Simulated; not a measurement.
# K2MnF4: a trial structure relaxed

Where does K2MnF4 go from the start given, structure listed in a database for this formula (I4/mmm, No. 139)?

Program: an electronic-structure code. Level of theory: DFT PBE, scalar-relativistic, plane waves, PAW. These are calculated values, not measurements.

**1. The starting structure**

It takes space group I4/mmm (No. 139, tetragonal). The conventional cell has a = 4.155 Å, b = 4.155 Å, c = 13.205 Å, α = 90.00°, β = 90.00°, γ = 90.00°. K (site symmetry 4mm) has 9 F at 2.57 to 2.94 Å in its first shell of neighbours. Around Mn (site symmetry 4/mmm) lie 6 F at 2.08 to 2.11 Å. F (site symmetry 4mm) has 1 Mn at 2.11 Å and 5 K at 2.57 to 2.94 Å in its first shell of neighbours. Around F (site symmetry mmm) lie 2 Mn at 2.08 Å and 4 K at 2.83 Å.

As a file:

```cif
data_structure
_symmetry_space_group_name_H-M 'I4/mmm'
_symmetry_Int_Tables_number 139
_cell_length_a 4.1545
_cell_length_b 4.1545
_cell_length_c 13.2052
_cell_angle_alpha 90.000
_cell_angle_beta 90.000
_cell_angle_gamma 90.000
_cell_volume 227.92
loop_
_atom_site_label
_atom_site_type_symbol
_atom_site_symmetry_multiplicity
_atom_site_Wyckoff_symbol
_atom_site_fract_x
_atom_site_fract_y
_atom_site_fract_z
_atom_site_occupancy
K1 K 4 e 0.00000 0.00000 0.35460 1
Mn1 Mn 2 a 0.00000 0.00000 0.00000 1
F1 F 4 e 0.00000 0.00000 0.15976 1
F2 F 4 c 0.00000 0.50000 0.00000 1
```

**2. A first look at the start**

Contents of input.yaml:

```yaml
crystal:
  lattice:
    - [-2.0772624907, 2.0772624907, 6.6026141414]
    - [2.0772624907, -2.0772624907, 6.6026141414]
    - [2.0772624907, 2.0772624907, -6.6026141414]
  atoms:
    - { symbol: K, position: [0.35459956, 0.35459956, 0.0] }
    - { symbol: K, position: [0.64540044, 0.64540044, 0.0] }
    - { symbol: Mn, position: [0.0, 0.0, 0.0], spin: 4.0 }
    - { symbol: F, position: [0.15976346, 0.15976346, 0.0] }
    - { symbol: F, position: [0.84023654, 0.84023654, 0.0] }
    - { symbol: F, position: [0.5, 0.0, 0.5] }
    - { symbol: F, position: [0.0, 0.5, 0.5] }
basis:
  ecutwfc: 420
kpoints:
  mp_grid: { grid: [6, 6, 6] }
hamiltonian:
  xc: pbe
scf:
  occupations: { method: gaussian, width: 0.1 }
  lower_state_search: "off"
output:
  forces: true
  stress: true
  eigenvalues: true
  populations: true
magnetization:
  spin_polarized: true
```

On the command line:

```bash
> dft run input.yaml --threads 1 --pin off --max-ram 2560MiB --backend cpu --events-out ev --progress --plain --runs-dir out
```

The program printed (excerpt; [...] marks lines left out):

```text
Warning: RAYON_NUM_THREADS=1 ignored (pool sized by the plan → 1); use --threads N
[...]
Pseudopotentials: kind: paw
Pseudopotential: K, paw, valence charge 9, recommended cutoff 420 eV (normal), K.paw
Pseudopotential: Mn, paw, valence charge 15, recommended cutoff 420 eV (normal), Mn.paw
Pseudopotential: F, paw, valence charge 7, recommended cutoff 420 eV (normal), F.paw
Functional definition: PBE
[...]
Crystal: 7 atoms, lattice volume = 113.962 Å³
Basis set: ecut = 420 eV, 2195 PW (Γ), FFT grids on a1+a3, a2+a3, a3, exchange–correlation on 60×60×100 points (8 copies of the dense FFT grid, shifted against one another)
Bands: 40, of which v1, the nominal top of the filled ones, is band 31 counted from 1 (30 counted from 0)
Symmetry: 16 space group operations
Space group: I4/mmm (ITA 139), of the structure as read, at distance tolerance 4.8e-5 Å
Magnetic group: BNS 139.531 (UNI 1191), of the structure as read, at distance tolerance 4.8e-5 Å
k-points: 30 of 216
[...]
Starting moments: Σ|m| = 4 μB on 1 of 7 sites
[...]
SCF iter   1: F=—  HF=-10240.415857 eV  |F-HF|=—  |Δ(HF+E_count)|=         —  Δρ=3.54e-1 (↑1.71e-1 ↓3.54e-1)  dr2=3.00e2  dr2_m=1.34e1  M=0.774 μB ∫|m|=0.775 μB  β_m=0.30  ethr=3.10e-3  ⟨swp⟩=8.6  Hψ=10865  notcnv=0
[...]
spin=Collinear: Kerker preconditioning applied to the charge; magnetization (m = ρ↑ − ρ↓) channel mixes plain (no charge-response kernel on spin).
[...]
SCF converged after 17 iterations
an eigenvalue changed by more than its tolerance at an iteration that met the thresholds in force, so the SCF went on 2 times, its first undamped step at iteration 16: the last check found none over its tolerance
Magnetization: 5.0000 μB (33.0000 up, 28.0000 down)
Absolute magnetization: 5.0111 μB (∫|ρ↑−ρ↓|, with the PAW one-centre terms)
Spin contamination: 0.0036 ħ² per cell (⟨S²⟩ above its minimum at these occupations)
[...]
Free energy (F): -10214.948667 eV
[...]
E sigma→0 (E₀):  -10214.948667 eV
Fermi energy:    7.545446 eV
[...]
--- Forces (eV/Å), atoms counted from 1 ---
  atom   1  K      0.00000000    -0.00000000    -0.07078726
  atom   2  K     -0.00000000     0.00000000     0.07078726
  atom   3  Mn     0.00000000     0.00000000     0.00000000
  atom   4  F     -0.00000000    -0.00000000     0.09285654
  atom   5  F      0.00000000     0.00000000    -0.09285654
  atom   6  F      0.00000000     0.00000000    -0.00000000
  atom   7  F      0.00000000    -0.00000000    -0.00000000
[...]
--- Stress (GPa, compression-positive) ---
        2.968493      -0.000000       0.000000
       -0.000000       2.968493      -0.000000
        0.000000      -0.000000       2.606207
  P = ⅓ Tr σ = 2.8477 GPa (28.477 kbar)
--- Band table (eV; the first three rows and the last of 60) ---
[...]
--- Löwdin populations: 7 sites ---
  site symbol       q [e]    m [muB]
     0      K      8.1575     0.0024
     1      K      8.1575     0.0024
     2     Mn     13.6522     4.6833
     3      F      7.7228     0.0532
     4      F      7.7228     0.0532
     5      F      7.6766     0.0925
     6      F      7.6766     0.0925
  spilling = 0.003833 (of n_electrons = 61.000000)
```

It took 40 s on 1 thread of Arm Neoverse V1, shared host; peak memory 0.49 GiB.

Site by site:

```
atom  moment in the atom's sphere (μB)  Löwdin electrons
  K1                              0.00              8.16
  K2                              0.00              8.16
 Mn3                              4.13             13.65
  F4                              0.05              7.72
  F5                              0.05              7.72
  F6                              0.08              7.68
  F7                              0.08              7.68
```

The Löwdin counts miss 0.23 of the 61 electrons, which the atomic orbitals do not span, so they are no charges.

The probe gives pressure 2.8 GPa, largest force 0.09 eV/Å, gap on this mesh 1.29 eV. By this gap the next run takes a mesh of 10×10×10 and a smearing of 0.02 eV.

[end of part 1 of 2]
